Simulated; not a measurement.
# CH7AlSi2: a spread of methods and bases, part 2 of 2

Gaussian basis; the settings change from run to run. Earlier steps stand in the parts before.

### 7 wB97/aug-cc-pVDZ

Options: unrestricted orbitals, atoms shaken by 0.08 Å.

Input file in.yaml:

```yaml
crystal:
  periodic: [false, false, false]
  atoms:
    - {symbol: Si, position_ang: [-1.166576, 2.144106, -0.632930]}
    - {symbol: Al, position_ang: [0.144679, 0.190332, -0.243064]}
    - {symbol: C, position_ang: [0.414120, -1.144082, 1.167143]}
    - {symbol: Si, position_ang: [1.487374, -1.607037, -0.274692]}
    - {symbol: H, position_ang: [-2.655543, 1.774210, -1.432256]}
    - {symbol: H, position_ang: [-1.681740, 2.877166, 0.700548]}
    - {symbol: H, position_ang: [-0.522394, 3.193261, -1.479378]}
    - {symbol: H, position_ang: [0.723070, -0.811621, 1.876846]}
    - {symbol: H, position_ang: [-0.422475, -1.965492, 1.327587]}
    - {symbol: H, position_ang: [2.923260, -1.636272, 0.053472]}
    - {symbol: H, position_ang: [1.205702, -2.791367, -1.133945]}
basis:
  gaussian: {orbitals: aug-cc-pVDZ}
magnetization: {spin_polarized: true, initial_magnetization: 0}
hamiltonian: {xc: {name: wB97}}
output: {forces: true}
```

On the command line:

```sh
$ dft run in.yaml --threads 2 --pin off --events-out ev --progress --plain --max-ram 4352MiB
```

What it wrote:

```text
Functional definition: wB97
  name "wB97"
  cite "Chai & Head-Gordon, J. Chem. Phys. 128, 084106 (2008) doi:10.1063/1.2834918"
  cite "Becke, J. Chem. Phys. 107, 8554 (1997) doi:10.1063/1.475007"
  parameter omega = 0.4/bohr
  parameter cx1 = 1.13116
  parameter cx2 = -2.74915
  parameter cx3 = 12.0900
  parameter cx4 = -5.71642
  parameter css1 = -2.55352
  parameter css2 = 11.8926
  parameter css3 = -26.9452
  parameter css4 = 17.0927
  parameter cos1 = 3.99051
  parameter cos2 = -17.0066
  parameter cos3 = 1.07292
  parameter cos4 = 8.88211
  # The coefficients of nought are those of the uniform gas.
  exchange = spin_sum(e_x_unif_sr(omega)*poly(b97_u_x, 1, cx1, cx2, cx3, cx4)) + exact_x_lr(omega)
  correlation = spin_sum(e_c_pw_same_spin*poly(b97_u_same, 1, css1, css2, css3, css4))
      + integral(e_c_pw_opposite_spin*poly(b97_u_opposite, 1, cos1, cos2, cos3, cos4))
1666 factors; their error is unknown
884 factors; integrals over basis functions are off by at most 1.6e-5 eV
mean field evaluation 1: about -23490.7343 eV, gradient 3.6e1 eV
mean field evaluation 2: about -23492.5103 eV, gradient 3.1e1 eV
mean field evaluation 4: about -23497.7965 eV, gradient 4.1e-1 eV
mean field evaluation 8: about -23497.7068 eV, gradient 9.1e-2 eV
mean field evaluation 16: about -23497.7069 eV, gradient 6.8e-5 eV
mean field -23497.70686357 eV, -863.5247999186 hartree, gradient 2.6e-5 eV, S^2 0.000000; 0 other end points of the search recorded, 0 dependent functions left out
the calculation of the forces begins
reference -23497.70683365 eV, -863.5247988189 hartree; 27, 27 occupied and 140, 140 virtual orbitals, 1666 factors
Total energy: -23497.70683365 eV, -863.5247988189 hartree
Atom 0 at    -1.166576     2.144106    -0.632930 Å, force    -3.175456     0.862412     0.054202 eV/Å
Atom 1 at     0.144679     0.190332    -0.243064 Å, force    -0.519802     0.608486    -0.272705 eV/Å
Atom 2 at     0.414120    -1.144082     1.167143 Å, force    -9.767332    -9.125835   -15.455775 eV/Å
Atom 3 at     1.487374    -1.607037    -0.274692 Å, force     1.490959    -0.624650    -0.854773 eV/Å
Atom 4 at    -2.655543     1.774210    -1.432256 Å, force     2.261004     0.351988     1.114072 eV/Å
Atom 5 at    -1.681740     2.877166     0.700548 Å, force     0.625217    -0.761754    -1.195854 eV/Å
Atom 6 at    -0.522394     3.193261    -1.479378 Å, force     0.099019    -0.043052    -0.027999 eV/Å
Atom 7 at     0.723070    -0.811621     1.876846 Å, force     7.263221     7.037553    16.476326 eV/Å
Atom 8 at    -0.422475    -1.965492     1.327587 Å, force     1.516394     1.790973    -0.035376 eV/Å
Atom 9 at     2.923260    -1.636272     0.053472 Å, force     0.513867     0.104793    -0.034355 eV/Å
Atom 10 at     1.205702    -2.791367    -1.133945 Å, force    -0.307091    -0.200914     0.232237 eV/Å
Dipole moment:    -0.024147     0.080983     0.068966 e Å
```

It took 26 s on 2 threads of Arm Neoverse V1, shared host; peak memory 0.67 GiB.

Largest force 20.434 eV/Å, dipole 0.52 D, ⟨S²⟩ 0.000.

### 8 wB97/def2-TZVPP

Set apart from the defaults: high accuracy.

Input file in.yaml:

```yaml
crystal:
  periodic: [false, false, false]
  atoms:
    - {symbol: Si, position_ang: [-1.299002, 2.198516, -0.626181]}
    - {symbol: Al, position_ang: [0.047888, 0.200610, -0.207304]}
    - {symbol: C, position_ang: [0.269510, -1.252051, 1.092966]}
    - {symbol: Si, position_ang: [1.500953, -1.625237, -0.326264]}
    - {symbol: H, position_ang: [-2.531418, 1.792438, -1.360526]}
    - {symbol: H, position_ang: [-1.713002, 2.857230, 0.643696]}
    - {symbol: H, position_ang: [-0.572931, 3.195030, -1.458955]}
    - {symbol: H, position_ang: [0.779434, -0.896046, 1.996216]}
    - {symbol: H, position_ang: [-0.467546, -2.004255, 1.372085]}
    - {symbol: H, position_ang: [2.941734, -1.715222, 0.036488]}
    - {symbol: H, position_ang: [1.109880, -2.807914, -1.141721]}
basis:
  gaussian: {orbitals: def2-TZVPP}
hamiltonian: {xc: {name: wB97}}
accuracy: high
```

The command is unchanged.

What it wrote:

```text
Functional definition: wB97
  name "wB97"
  cite "Chai & Head-Gordon, J. Chem. Phys. 128, 084106 (2008) doi:10.1063/1.2834918"
  cite "Becke, J. Chem. Phys. 107, 8554 (1997) doi:10.1063/1.475007"
  parameter omega = 0.4/bohr
  parameter cx1 = 1.13116
  parameter cx2 = -2.74915
  parameter cx3 = 12.0900
  parameter cx4 = -5.71642
  parameter css1 = -2.55352
  parameter css2 = 11.8926
  parameter css3 = -26.9452
  parameter css4 = 17.0927
  parameter cos1 = 3.99051
  parameter cos2 = -17.0066
  parameter cos3 = 1.07292
  parameter cos4 = 8.88211
  # The coefficients of nought are those of the uniform gas.
  exchange = spin_sum(e_x_unif_sr(omega)*poly(b97_u_x, 1, cx1, cx2, cx3, cx4)) + exact_x_lr(omega)
  correlation = spin_sum(e_c_pw_same_spin*poly(b97_u_same, 1, css1, css2, css3, css4))
      + integral(e_c_pw_opposite_spin*poly(b97_u_opposite, 1, cos1, cos2, cos3, cos4))
4426 factors; integrals over basis functions are off by at most 2.8e-8 eV
943 factors; integrals over basis functions are off by at most 2.0e-9 eV
mean field evaluation 1: about -23497.0745 eV, gradient 4.2e1 eV
mean field evaluation 2: about -23498.5744 eV, gradient 3.5e1 eV
mean field evaluation 4: about -23501.7746 eV, gradient 6.8e-1 eV
mean field evaluation 8: about -23501.7748 eV, gradient 6.7e-2 eV
mean field evaluation 16: about -23501.7748 eV, gradient 3.3e-4 eV
mean field -23501.77483411 eV, -863.6742950785 hartree, gradient 9.5e-8 eV, S^2 0.000000; 0 other end points of the search recorded, 0 dependent functions left out
reference -23501.77483275 eV, -863.6742950284 hartree; 27, 27 occupied and 228, 228 virtual orbitals, 4426 factors
Total energy: -23501.77483275 eV, -863.6742950284 hartree
```

Run time: 60 s. Hardware: 2 threads of Arm Neoverse V1, shared host; peak memory 2.1 GiB.

### 9 B3LYP5/x2c-TZVPPall

Edit in.yaml of step 8 so:

```diff
@@ -15,4 +15,3 @@
 basis:
-  gaussian: {orbitals: def2-TZVPP}
-hamiltonian: {xc: {name: wB97}}
-accuracy: high
+  gaussian: {orbitals: x2c-TZVPPall}
+hamiltonian: {xc: {name: B3LYP5}}
```

The command is unchanged.

What it wrote:

```text
Functional definition: B3LYP5
  name "B3LYP5"
  cite "Stephens, Devlin, Chabalowski & Frisch, J. Phys. Chem. 98, 11623 (1994) doi:10.1021/j100096a001"
  cite "Becke, Phys. Rev. A 38, 3098 (1988) doi:10.1103/PhysRevA.38.3098"
  cite "Lee, Yang & Parr, Phys. Rev. B 37, 785 (1988) doi:10.1103/PhysRevB.37.785"
  cite "Vosko, Wilk & Nusair, Can. J. Phys. 58, 1200 (1980) doi:10.1139/p80-159"
  parameter a0 = 0.2
  parameter ax = 0.72
  parameter ac = 0.81
  exchange = (1 - a0 - ax)*slater_x + ax*b88_x + a0*exact_x
  correlation = (1 - ac)*vwn5_c + ac*lyp_c
1483 factors; their error is unknown
mean field evaluation 1: about -23534.3244 eV, gradient 6.5e1 eV
mean field evaluation 2: about -23507.6787 eV, gradient 1.0e2 eV
mean field evaluation 4: about -23544.5129 eV, gradient 7.0e0 eV
mean field evaluation 8: about -23544.6625 eV, gradient 1.1e-1 eV
mean field evaluation 16: about -23544.6891 eV, gradient 8.3e-5 eV
mean field -23544.68913970 eV, -865.2513667206 hartree, gradient 8.3e-5 eV, S^2 0.000000; 0 other end points of the search recorded, 0 dependent functions left out
reference -23544.68945821 eV, -865.2513784254 hartree; 27, 27 occupied and 228, 228 virtual orbitals, 1483 factors
Total energy: -23544.68945821 eV, -865.2513784254 hartree
Relativity: scalar
```

Wall time 5.5 s (2 threads of Arm Neoverse V1, shared host); peak memory 0.51 GiB.

### 10 wB97/6-31G*

Edit in.yaml of step 9 so:

```diff
@@ -15,3 +15,3 @@
 basis:
-  gaussian: {orbitals: x2c-TZVPPall}
-hamiltonian: {xc: {name: B3LYP5}}
+  gaussian: {orbitals: "6-31G*"}
+hamiltonian: {xc: {name: wB97}}
```

Same command.

What it wrote:

```text
Functional definition: wB97
  name "wB97"
  cite "Chai & Head-Gordon, J. Chem. Phys. 128, 084106 (2008) doi:10.1063/1.2834918"
  cite "Becke, J. Chem. Phys. 107, 8554 (1997) doi:10.1063/1.475007"
  parameter omega = 0.4/bohr
  parameter cx1 = 1.13116
  parameter cx2 = -2.74915
  parameter cx3 = 12.0900
  parameter cx4 = -5.71642
  parameter css1 = -2.55352
  parameter css2 = 11.8926
  parameter css3 = -26.9452
  parameter css4 = 17.0927
  parameter cos1 = 3.99051
  parameter cos2 = -17.0066
  parameter cos3 = 1.07292
  parameter cos4 = 8.88211
  # The coefficients of nought are those of the uniform gas.
  exchange = spin_sum(e_x_unif_sr(omega)*poly(b97_u_x, 1, cx1, cx2, cx3, cx4)) + exact_x_lr(omega)
  correlation = spin_sum(e_c_pw_same_spin*poly(b97_u_same, 1, css1, css2, css3, css4))
      + integral(e_c_pw_opposite_spin*poly(b97_u_opposite, 1, cos1, cos2, cos3, cos4))
1091 factors; their error is unknown
380 factors; integrals over basis functions are off by at most 1.9e-5 eV
mean field evaluation 1: about -23496.0654 eV, gradient 3.3e1 eV
mean field evaluation 2: about -23497.3831 eV, gradient 2.6e1 eV
mean field evaluation 4: about -23499.2057 eV, gradient 4.2e-1 eV
mean field evaluation 8: about -23499.1172 eV, gradient 1.7e-1 eV
mean field evaluation 16: about -23499.1173 eV, gradient 2.7e-5 eV
mean field -23499.11726051 eV, -863.5766310500 hartree, gradient 2.6e-5 eV, S^2 0.000000; 0 other end points of the search recorded, 0 dependent functions left out
reference -23499.11724765 eV, -863.5766305775 hartree; 27, 27 occupied and 59, 59 virtual orbitals, 1091 factors
Total energy: -23499.11724765 eV, -863.5766305775 hartree
```

Wall time 4.6 s (2 threads of Arm Neoverse V1, shared host).

### 11 The runs in one table

```
               level  charge  multiplicity               geometry  functions  energy (eV)   time
   rPW86-PBE/cc-pVDZ       0             1                relaxed        103   -23527.970    4 s
         B97/cc-pVTZ       0             1                relaxed        230   -23499.678   26 s
         SVWN5/6-31G       1             2                relaxed         62   -23387.609  1.4 s
     wB97X-V/pcseg-2      -1             2                relaxed        230   -23499.673   38 s
PBE0-DH/x2c-TZVPPall       0             3  relaxed, point charge        255   -23533.329   19 s
    wB97/aug-cc-pVDZ       0             1                 shaken        167   -23497.707   26 s
     wB97/def2-TZVPP       0             1                relaxed        255   -23501.775   60 s
 B3LYP5/x2c-TZVPPall       0             1                relaxed        255   -23544.689  5.5 s
         wB97/6-31G*       0             1                relaxed         86   -23499.117  4.6 s
```

### 12 Results

This closing draws on all 2 parts.

| quantity | value |
| --- | --- |
| runs | 9 |
| quickest | SVWN5/6-31G, 1.4 s |
| slowest | wB97/def2-TZVPP, 60 s |
| spread of total energies, same state and geometry | 45.6 eV |

**Reading.** wB97/def2-TZVPP took 44 times as long as SVWN5/6-31G. The jobs differ in tasks and options as well as level. Total energies at one charge and spin differ by 46 eV between levels, so only differences within one level mean anything. Some of these runs are scalar-relativistic and others not, which shifts the totals of all-electron atoms past neon by eV; core potentials, where a basis has them, take the core out of the total altogether. At the PBE0-D4/def2-TZVP geometry and in the same state, runs without warnings or point charges leave forces up to 0.31 eV/Å (B97/cc-pVTZ), against 20.4 eV/Å where the atoms were moved.
